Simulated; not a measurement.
# TiO2: energy against volume

Aim, for TiO2: follow energy and moments against volume.

Program: an electronic-structure code. Level of theory: DFT r2SCAN, scalar-relativistic, plane waves, PAW. These are calculated values, not measurements.

### 1 The structure to begin with

Symmetry: C2/c, No. 15, monoclinic system. Conventional cell: a = 5.412 Å, b = 5.413 Å, c = 5.472 Å, α = 90.00°, β = 118.77°, γ = 90.00°. Ti (site symmetry 2) has 6 O at 1.93 to 2.00 Å as nearest neighbours. O (site symmetry 1) has 3 Ti at 1.93 to 2.00 Å as nearest neighbours.

Cell or atoms stand a little off a more symmetric structure (I4_1/amd at a tolerance of 0.3 Å), so results at this geometry aren't those of that ideal crystal.

Coordinates:

```
CELL_PARAMETERS angstrom
2.70603 -2.70666 0.00000
2.70603 2.70666 0.00000
-2.63353 0.00000 4.79664
ATOMIC_POSITIONS crystal
Ti 0.13411 0.86589 0.25000
Ti 0.86589 0.13411 0.75000
O 0.33122 0.08876 0.66715
O 0.66878 0.91124 0.33285
O 0.91124 0.66878 0.83285
O 0.08876 0.33122 0.16715
```

The structure comes from the Materials Project (structure only); it is used as listed.

### 2 The base input

Input file input.yaml:

```yaml
crystal:
  lattice:
    - [2.706034, -2.706655, 0.0]
    - [2.706034, 2.706655, 0.0]
    - [-2.633531, 0.0, 4.796637]
  atoms:
    - { symbol: Ti, position: [0.13411, 0.86589, 0.25] }
    - { symbol: Ti, position: [0.86589, 0.13411, 0.75] }
    - { symbol: O, position: [0.331221, 0.088755, 0.667149] }
    - { symbol: O, position: [0.668779, 0.911245, 0.332851] }
    - { symbol: O, position: [0.911245, 0.668779, 0.832851] }
    - { symbol: O, position: [0.088755, 0.331221, 0.167149] }
basis:
  ecutwfc: 500
kpoints:
  mp_grid: { grid: [8, 8, 6] }
hamiltonian:
  xc: r2scan
scf:
  occupations: { method: gaussian, width: 0.02 }
output:
  forces: true
  stress: true
  eigenvalues: true
  populations: true
  write_density: true
  write_potential: true
  elf: true
  volumetric_format: npy
```

It was run beforehand and gave: -1215.4356 eV/atom at zero smearing, pressure -6.36 GPa, largest force 0.228 eV/Å, gap on the mesh 2.44 eV, in 8 SCF cycles and 17 s.

### 3 V/V0 = 1.06, start: large parallel starting moments

Input file input.yaml:

```yaml
crystal:
  lattice:
    - [2.7591069643, -2.7597401439, 0.0]
    - [2.7591069643, 2.7597401439, 0.0]
    - [-2.6851819758, 0.0, 4.8907125897]
  atoms:
    - { symbol: Ti, position: [0.13411, 0.86589, 0.25], spin: 2.5 }
    - { symbol: Ti, position: [0.86589, 0.13411, 0.75], spin: 2.5 }
    - { symbol: O, position: [0.331221, 0.088755, 0.667149] }
    - { symbol: O, position: [0.668779, 0.911245, 0.332851] }
    - { symbol: O, position: [0.911245, 0.668779, 0.832851] }
    - { symbol: O, position: [0.088755, 0.331221, 0.167149] }
basis:
  ecutwfc: 500
kpoints:
  mp_grid: { grid: [8, 8, 6] }
hamiltonian:
  xc: r2scan
scf:
  occupations: { method: gaussian, width: 0.02 }
output:
  forces: true
  stress: true
  eigenvalues: true
  populations: true
magnetization:
  spin_polarized: true
```

Launch:

```
$ dft run input.yaml --threads 1 --pin off --max-ram 2560MiB --backend cpu --events-out ev --progress --plain --runs-dir out
```

The log of the run:

```text
Warning: where an SCF of this run starts from atoms to list the orders of its open shells, Ti (sites 0, 1, from 0) starts with 2.00 μB on its 3d shell, in the place of the 2.50 μB that the deck gives it: its open shells can hold no more by Hund's first rule. To start from spheres of the given moment, type scf.initial_density.shell_occupations: []
Warning: RAYON_NUM_THREADS=1 ignored (pool sized by the plan → 1); use --threads N
Engine: dft, x86_64-unknown-linux-gnu
Pseudopotentials: kind: paw
Pseudopotential: Ti, paw, valence charge 12, recommended cutoff 500 eV (meta_gga), Ti.paw
Pseudopotential: O, paw, valence charge 6, recommended cutoff 500 eV (meta_gga), O.paw
Functional definition: r2SCAN
  parameter k0 = 0.174
  parameter k1 = 0.065
  parameter a1 = 4.9479
  exchange = r2scan_x(k0 = k0, k1 = k1, a1 = a1)
  correlation = r2scan_c
Crystal: 6 atoms, lattice volume = 74.480 Å³
Basis set: ecut = 500 eV, 1895 PW (Γ), exchange–correlation on 120×120×180 points (64 copies of the dense FFT grid, shifted against one another)
Bands: 33, of which v1, the nominal top of the filled ones, is band 24 counted from 1 (23 counted from 0)
Symmetry: 4 space group operations
Space group: C2/c (ITA 15), of the structure as read, at distance tolerance 4.2e-5 Å
Magnetic group: BNS 15.85 (UNI 92), of the structure as read, at distance tolerance 4.2e-5 Å
k-points: 114 of 384
Non-local potential: Ti, projectors of the file, l = 0: 3, l = 1: 2, l = 2: 3, l = 3: 1
Non-local potential: O, projectors of the file, l = 0: 2, l = 1: 2, l = 2: 1
PAW form: soft (Blöchl's): semilocal exchange-correlation on the pseudo side does not see the compensation charge
PAW frozen core: Ti, regenerated for the run's functional (the file was generated under x = pbe(κ = 0.804, μ = 0.2195149727645171), c = pbe(β = 0.06672455060314922))
PAW frozen core: O, regenerated for the run's functional (the file was generated under x = pbe(κ = 0.804, μ = 0.2195149727645171), c = pbe(β = 0.06672455060314922))
PAW one-centre angular grid: Ti, 590 points (default); XC on 160 Gauss nodes
PAW one-centre angular grid: O, 302 points (default); XC on 160 Gauss nodes
Initial density: superposition of atomic densities (chi_scale 0.1, normalization cell, long waves kept (reshape's long-wave potential 0.00 eV rms))
Starting moments: Σ|m| = 5 μB on 2 of 6 sites
Initial wavefunctions: pseudopotential atomic-orbital guess
Functional: x = r2scan, c = r2scan; τ floored in thin density (d = 2e-4 eV/Å³)
SCF iter   1: F=—  HF=-7289.365949 eV  |F-HF|=—  |Δ(HF+E_count)|=         —  Δρ=6.78e-2 (↑6.78e-2 ↓6.78e-2)  dr2=2.84e0  dr2_τ=2.66e-1  dr2_m=2.53e0  M=0.000 μB ∫|m|=1.772 μB  β_m=0.30  ethr=3.10e-3  ⟨swp⟩=6.5  Hψ=30329  notcnv=0
Mixer restart at iter 1: flushing history
preconditioner: auto → Resta (q_TF=auto, 2.536 Å⁻¹)  ε∞=5.8  [insulator: Δε(μ)=1.080 eV  Ē_g=11.098 eV  σ=0.020 eV  W_gap=1.00  n_scr=22 (ndim 8)  ℏωp=24.3 eV  f_vac=0.001  D(μ)=0.00/eV (n_scr^D=0)  ε∞_Penn≈5.8]
spin=Collinear: Resta preconditioning applied to the charge; magnetization (m = ρ↑ − ρ↓) channel mixes plain (no charge-response kernel on spin).
SCF iter   2: F=—  HF=-7290.314807 eV  |F-HF|=—  |Δ(HF+E_count)|=   9.49e-1  Δρ=4.86e-2 (↑4.79e-2 ↓4.86e-2)  dr2=1.10e0  dr2_τ=2.56e-2  dr2_m=1.33e0  M=0.000 μB ∫|m|=1.643 μB  β_m=0.30  ethr=3.10e-3  ⟨swp⟩=2.7  Hψ=13243  notcnv=0  defer=675  κ⁻¹=1.0e0(r=1)
SCF iter   3: F=—  HF=-7291.659049 eV  |F-HF|=—  |Δ(HF+E_count)|=    1.34e0  Δρ=2.61e-2 (↑2.28e-2 ↓2.61e-2)  dr2=3.12e-1  dr2_τ=8.80e-3  dr2_m=3.13e-1  M=0.000 μB ∫|m|=1.191 μB  β_m=0.30  ethr=2.29e-3  ⟨swp⟩=2.3  Hψ=11643  notcnv=0  defer=675  κ⁻¹=1.1e-1(r=2)
SCF iter   4: F=—  HF=-7292.139392 eV  |F-HF|=—  |Δ(HF+E_count)|=   4.80e-1  Δρ=1.42e-2 (↑9.99e-3 ↓1.42e-2)  dr2=9.25e-2  dr2_τ=2.56e-3  dr2_m=7.81e-2  M=0.000 μB ∫|m|=0.763 μB  β_m=0.30  ethr=6.49e-4  ⟨swp⟩=2.0  Hψ=10817  notcnv=0  defer=675  κ⁻¹=2.5e-2(r=3)
SCF iter   5: F=—  HF=-7292.261478 eV  |F-HF|=—  |Δ(HF+E_count)|=         —  Δρ=1.11e-2 (↑1.11e-2 ↓7.72e-3)  dr2=2.42e-2  dr2_τ=1.49e-3  dr2_m=5.75e-2  M=0.000 μB ∫|m|=0.307 μB  β_m=0.30  ethr=1.93e-4  ⟨swp⟩=2.1  Hψ=10560  notcnv=0  defer=672
Mixer restart at iter 5: flushing history
SCF iter   6: F=—  HF=-7292.273710 eV  |F-HF|=—  |Δ(HF+E_count)|=   1.22e-2  Δρ=7.99e-3 (↑7.99e-3 ↓6.94e-3)  dr2=1.03e-2  dr2_τ=7.21e-4  dr2_m=3.61e-2  M=0.000 μB ∫|m|=0.253 μB  β_m=0.30  ethr=5.04e-5  ⟨swp⟩=2.1  Hψ=11211  notcnv=0  defer=668  κ⁻¹=1.0e0(r=1)
SCF iter   7: F=—  HF=-7292.296993 eV  |F-HF|=—  |Δ(HF+E_count)|=   2.33e-2  Δρ=4.20e-3 (↑2.46e-3 ↓4.20e-3)  dr2=4.95e-3  dr2_τ=1.98e-4  dr2_m=7.09e-3  M=0.000 μB ∫|m|=0.127 μB  β_m=0.30  ethr=2.14e-5  ⟨swp⟩=2.0  Hψ=12672  notcnv=0  defer=668  κ⁻¹=2.5e-2(r=2)
SCF iter   8: F=—  HF=-7292.302639 eV  |F-HF|=—  |Δ(HF+E_count)|=   5.65e-3  Δρ=1.16e-3 (↑8.28e-4 ↓1.16e-3)  dr2=1.37e-3  dr2_τ=1.85e-5  dr2_m=5.44e-4  M=0.000 μB ∫|m|=0.043 μB  β_m=0.30  ethr=1.03e-5  ⟨swp⟩=2.5  Hψ=13617  notcnv=0  defer=661  κ⁻¹=9.6e-3(r=3)
SCF iter   9: F=—  HF=-7292.302394 eV  |F-HF|=—  |Δ(HF+E_count)|=   2.45e-4  Δρ=5.47e-4 (↑5.47e-4 ↓3.51e-4)  dr2=3.97e-4  dr2_τ=5.34e-6  dr2_m=4.21e-5  M=0.000 μB ∫|m|=0.011 μB  β_m=0.30  ethr=2.84e-6  ⟨swp⟩=2.5  Hψ=13468  notcnv=0  defer=661  κ⁻¹=2.4e-3(r=4)
SCF iter  10: F=—  HF=-7292.303248 eV  |F-HF|=—  |Δ(HF+E_count)|=   8.54e-4  Δρ=1.58e-4 (↑1.07e-4 ↓1.58e-4)  dr2=2.44e-5  dr2_τ=3.79e-7  dr2_m=5.55e-6  M=0.000 μB ∫|m|=0.002 μB  β_m=0.30  ethr=8.27e-7  ⟨swp⟩=2.2  Hψ=11824  notcnv=0  defer=661  κ⁻¹=5.1e-5(r=5)
SCF iter  11: F=—  HF=-7292.303312 eV  |F-HF|=—  |Δ(HF+E_count)|=   6.42e-5  Δρ=7.62e-5 (↑4.42e-5 ↓7.62e-5)  dr2=6.79e-6  dr2_τ=1.09e-7  dr2_m=6.36e-7  M=0.000 μB ∫|m|=0.001 μB  β_m=0.30  ethr=5.08e-8  ⟨swp⟩=2.0  Hψ=12149  notcnv=0  defer=661  κ⁻¹=1.9e-5(r=6)
SCF iter  12: F=—  HF=-7292.303317 eV  |F-HF|=—  |Δ(HF+E_count)|=   5.22e-6  Δρ=3.13e-5 (↑2.68e-5 ↓3.13e-5)  dr2=1.06e-6  dr2_τ=2.95e-8  dr2_m=1.09e-7  M=0.000 μB ∫|m|=0.000 μB  β_m=0.30  ethr=1.41e-8  ⟨swp⟩=2.0  Hψ=12534  notcnv=0  defer=661  κ⁻¹=3.9e-6(r=7)
SCF iter  13: F=—  HF=-7292.303317 eV  |F-HF|=—  |Δ(HF+E_count)|=   2.28e-8  Δρ=1.46e-5 (↑1.46e-5 ↓1.32e-5)  dr2=4.30e-7  dr2_τ=1.29e-8  dr2_m=5.13e-9  M=0.000 μB ∫|m|=0.000 μB  β_m=0.30  ethr=2.20e-9  ⟨swp⟩=2.5  Hψ=12588  notcnv=0  defer=661  κ⁻¹=2.1e-6(r=8)
SCF iter  14: F=—  HF=-7292.303318 eV  |F-HF|=—  |Δ(HF+E_count)|=   5.72e-7  Δρ=5.25e-6 (↑5.25e-6 ↓5.14e-6)  dr2=3.57e-8  dr2_τ=1.53e-9  dr2_m=6.92e-9  M=0.000 μB ∫|m|=0.000 μB  β_m=0.30  ethr=8.95e-10  ⟨swp⟩=2.0  Hψ=11951  notcnv=0  defer=661  κ⁻¹=3.5e-7(r=8)
SCF iter  15: F=—  HF=-7292.303318 eV  |F-HF|=—  |Δ(HF+E_count)|=   9.95e-8  Δρ=3.45e-6 (↑3.37e-6 ↓3.45e-6)  dr2=7.07e-9  dr2_τ=4.74e-10  dr2_m=4.97e-9  M=0.000 μB ∫|m|=0.000 μB  β_m=0.30  ethr=7.45e-11  ⟨swp⟩=2.0  Hψ=9905  notcnv=0  defer=661  κ⁻¹=2.4e-7(r=8)
SCF iter  16: F=—  HF=-7292.303318 eV  |F-HF|=—  |Δ(HF+E_count)|=   6.39e-8  Δρ=1.27e-6 (↑1.27e-6 ↓1.01e-6)  dr2=9.95e-10  dr2_τ=5.38e-11  dr2_m=5.16e-10  M=0.000 μB ∫|m|=0.000 μB  β_m=0.30  ethr=1.47e-11  ⟨swp⟩=2.5  Hψ=13383  notcnv=0  defer=661  κ⁻¹=2.8e-8(r=8)
SCF iter  17: F=—  HF=-7292.303318 eV  |F-HF|=—  |Δ(HF+E_count)|=   7.75e-9  Δρ=1.45e-6 (↑1.15e-6 ↓1.45e-6)  dr2=5.66e-9  dr2_τ=9.35e-11  dr2_m=7.93e-11  M=0.000 μB ∫|m|=0.000 μB  β_m=0.30  ethr=2.07e-12  ⟨swp⟩=2.3  Hψ=13134  notcnv=0  defer=661  κ⁻¹=6.4e-8(r=8)
SCF iter  18: F=-7292.303318 eV  HF=-7292.303318 eV  |F-HF|=1.34e-10  |Δ(HF+E_count)|=   1.61e-9  Δρ=3.45e-7 (↑3.45e-7 ↓2.86e-7)  dr2=2.08e-10  dr2_τ=3.80e-12  dr2_m=2.46e-11  M=0.000 μB ∫|m|=0.000 μB  ethr=2.07e-12  ⟨swp⟩=6.4  Hψ=27797  notcnv=0
SCF 1 converged in 18 iterations: F = -7292.303318 eV  dr2 = 2.08e-10
WARN: the starting moments were not kept: the SCF closed with an absolute magnetisation of 3.3e-6 μB, where they sum to 5 μB in size (2 sites). That is at most 0.1 of that sum. Measured as dr2_m measures the in/out step, that magnetisation stands 1.2e-12 eV from none, at or under the dr2_threshold of 1.0e-7 eV: it is no larger than a step whose dr2_m would equal this threshold. The system may hold no moment; this SCF shows only that its start led to no more than that. To try another start: raise the starting moments (crystal.atoms[].spin, magnetization.per_species, magnetization.initial_magnetization, or on a non-collinear deck that types none of these the spinor_matrix: blocks that start its atoms; where the total moment is fixed, keep their sum and leave initial_magnetization as it is; typed ones take the place of any that the run laid by itself, positive ones on a crystal's lanthanoids without a Hubbard term where scf.initial_density.shell_occupations: [] is typed) or, if the notice of its spin-set hold's release reads "site moments contracting" or "site moments show no strong build", lengthen the hold (scf.mixing.spin_hold: { on: { confirm: 4 } }). Each may lead to a state that holds a moment. A second SCF, from the converged charge density, with the starting moments and any scf.initial_density.shell_occupations laid on it anew, would have followed, and was not run: the deck does not ask for one (magnetization.retry_lost_moments is false, the default). To let it run, set magnetization.retry_lost_moments: true and run the deck again, where that key's refused combinations let it; where memory then withholds it, that run's warning says so.
this state was not tested for a lower state beside it, because the mixer in use, unlike msr1, does not test its closes by its own steps (another_mixer; see scf.mixing.algorithm and scf.lower_state_search)
SCF converged after 18 iterations
Magnetization: 0.0000 μB (24.0000 up, 24.0000 down)
Absolute magnetization: 0.0000 μB (∫|ρ↑−ρ↓|, with the PAW one-centre terms)
Spin contamination: 0.0000 ħ² per cell (⟨S²⟩ above its minimum at these occupations)
Per-site moments (μB) at R_I (Å): [(3.471518575972393e-7, 0.8131860379079148), (3.4715185766368837e-7, 0.8131860379079147), (6.1193344257133e-8, 0.8131860379079147), (6.119334422629076e-8, 0.8131860379079148), (6.119334415363804e-8, 0.8131860379079148), (6.11933441309918e-8, 0.8131860379079148)]
Free energy (F): -7292.303318 eV
Harris-Foulkes:  -7292.303318 eV  (|F-HF|=1.34e-10)
Internal energy: -7292.303318 eV  (E = F + TS)
E sigma→0 (E₀):  -7292.303318 eV
Fermi energy:    6.982676 eV
--- Per-component energies (eV) ---
  E_band       = -559.483143
  E_kinetic    = 1238.425459
  E_local      = -3688.514960  (includes V_loc(G=0)·N_el)
  E_nonlocal   = 191.246434
  E_hartree    = 1418.831166
  E_xc         = -479.520097
  E_vxc        = -689.016286  (∫ρ·V_xc dr)
  E_paw        = -2745.353549  (= ΣΔE_a)
  E_vpaw       = -495.259057  (= ΣTr[D̂ρ^β])
  E_aug_tail   = 0.004165  (compensation charges beyond the density's cutoff)
  E_vtau       = 45.968546  (kinetic-family band-sum trace: ∫τ·v_τ [+ j·A + Jᵃ·Aᵃ] dr)
  E_ewald      = -3226.787257
  E_core_change = -0.634678  (= ΣΔE_core)
  E_smearing   = -0.000000  (= −TS)
  E_closure    = 0.000000  (closes the sum)
  Σ components = -7292.303318   (vs F -7292.303318, Δ=0.00e0)
--- Forces (eV/Å), atoms counted from 1 ---
  atom   1  Ti    -0.00000000    -0.00403663     0.00000000
  atom   2  Ti     0.00000000     0.00403663    -0.00000000
  atom   3  O      0.05835349    -0.10371124    -0.52384380
  atom   4  O     -0.05835349     0.10371124     0.52384380
  atom   5  O     -0.05835349    -0.10371124     0.52384380
  atom   6  O      0.05835349     0.10371124    -0.52384380
  max |Σ_I F_I| component: 1.39e-17 eV/Å
--- Stress (GPa, compression-positive) ---
      -16.522661       0.000000      -0.739832
        0.000000     -16.536379      -0.000000
       -0.739839      -0.000000     -16.889828
  P = ⅓ Tr σ = -16.6496 GPa (-166.496 kbar)
--- Band table (eV; the first three rows and the last of 228) ---
  k-point 0 ↑: bands = ["-53.1527", "-53.1128", "-28.4295", "-28.2562", "-28.2554", "-28.2086", "-28.2055", "-28.1473", "-12.4924", "-11.5763", "-11.5186", "-11.1769", "2.1428", "2.1851", "2.2017", "2.5701", "3.8644", "3.9149", "3.9220", "5.0178", "5.0321", "5.0753", "5.4291", "5.4339", "8.1253", "8.7511", "9.7009", "9.7122", "9.7534", "9.7638", "10.5075", "10.7444", "10.7625"]
  k-point 1 ↑: bands = ["-53.1500", "-53.1154", "-28.4113", "-28.2608", "-28.2603", "-28.2046", "-28.2008", "-28.1655", "-12.4270", "-11.6148", "-11.5221", "-11.2089", "2.1858", "2.2031", "2.2449", "2.4566", "3.9249", "3.9346", "4.0885", "4.8705", "4.8848", "4.9181", "5.5313", "5.5347", "8.1648", "8.7066", "9.6140", "9.6267", "9.8468", "9.8543", "10.4142", "10.6983", "10.8253"]
  k-point 2 ↑: bands = ["-53.1427", "-53.1228", "-28.3611", "-28.2684", "-28.2683", "-28.2234", "-28.1931", "-28.1908", "-12.2492", "-11.7754", "-11.4746", "-11.2907", "2.2340", "2.2407", "2.3420", "2.3448", "3.9764", "3.9836", "4.3873", "4.6279", "4.6643", "4.6751", "5.6472", "5.6490", "8.2745", "8.5870", "9.5527", "9.5614", "9.9251", "9.9303", "10.3328", "10.5673", "10.9996"]
  k-point 113 ↓: bands = ["-53.1301", "-53.1301", "-28.3998", "-28.3998", "-28.2902", "-28.2902", "-28.1718", "-28.1718", "-11.3408", "-11.3408", "-11.0875", "-11.0875", "1.6155", "1.6155", "1.8096", "1.8096", "2.3416", "2.3416", "3.3507", "3.3507", "3.9083", "3.9083", "5.8171", "5.8171", "9.1682", "9.1682", "9.5720", "9.5720", "10.5210", "10.5210", "11.9959", "11.9959", "12.9286"]
--- Löwdin populations: 6 sites ---
  site symbol       q [e]    m [muB]
     0     Ti     10.5103     0.0000
     1     Ti     10.5103     0.0000
     2      O      6.7014    -0.0000
     3      O      6.7014    -0.0000
     4      O      6.7014    -0.0000
     5      O      6.7014    -0.0000
  spilling = 0.003616 (of n_electrons = 48.000000)
```

Wall time 59 s (1 thread of Intel Xeon 6975P-C (Granite Rapids), shared host); peak memory 0.93 GiB.

Result: -1215.3839 eV/atom at zero smearing, pressure -16.65 GPa, largest force 0.537 eV/Å and a gap of 2.29 eV on the mesh. The moments have vanished. The log warns that the starting moments were lost; that the state wasn't tested for a lower one.

(Part 1 of 2 ends here.)
